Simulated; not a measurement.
**CrAuS2: the effect of functional**

The system is CrAuS2.

```
CELL_PARAMETERS angstrom
1.80535 1.04232 7.24744
-1.80535 1.04232 7.24744
0.00000 -2.08464 7.24744
ATOMIC_POSITIONS crystal
Au 0.00000 0.00000 0.00000
Cr 0.50000 0.50000 0.50000
S 0.10768 0.10768 0.10768
S 0.89232 0.89232 0.89232
```

The cell comes from a database or a generator and needn't be the stable form of this composition.

The cell isn't the ideal one: volume scaled by 1.06.

Alike in all runs:

```yaml
Program: an electronic-structure code
Task: single point
Potentials_or_basis: all-electron LAPW, scalar-relativistic
Cutoff: 276 eV (chosen from the basis error)
Basis_error_allowed: 0.002 eV/atom
k_mesh: 9 × 9 × 9
Occupations: fermi-dirac, width 0.05 eV
Spin: collinear spin, ferromagnetic start
Starting_moments: "[0.0, 3.0, 0.0, 0.0] μB"
```

```csv
functional,gap on the mesh (eV),pressure (GPa),largest force (eV/Å)
LDA,0.50,-11.0,0.25
PBEsol,?,?,?
r2SCAN,1.07,-5.1,0.01
```

Task: What does the run with functional PBEsol give?

Result: gap on the mesh 0.64 eV; pressure -8.2 GPa; largest force 0.21 eV/Å.

Caveats: spin-orbit coupling is left out, which moves the levels of the heavy elements; an odd mesh through Γ misses points on the zone boundary, where band edges often lie; a cell with one magnetic atom can't hold antiferromagnetic order, which such compounds often take.

Wall times with 4 atoms in the input: LDA single point, 67 s; PBEsol single point, 67 s; r2SCAN single point, 87 s. They ran on 4 threads of Intel Xeon at 2.7 GHz. Launch command: `dft run input.yaml --threads 4 --pin off --max-ram 12288MiB --backend cpu --events-out ev --progress --plain --runs-dir out`. This isn't a like-for-like benchmark. The hosts were shared with other jobs. The program was a development build.
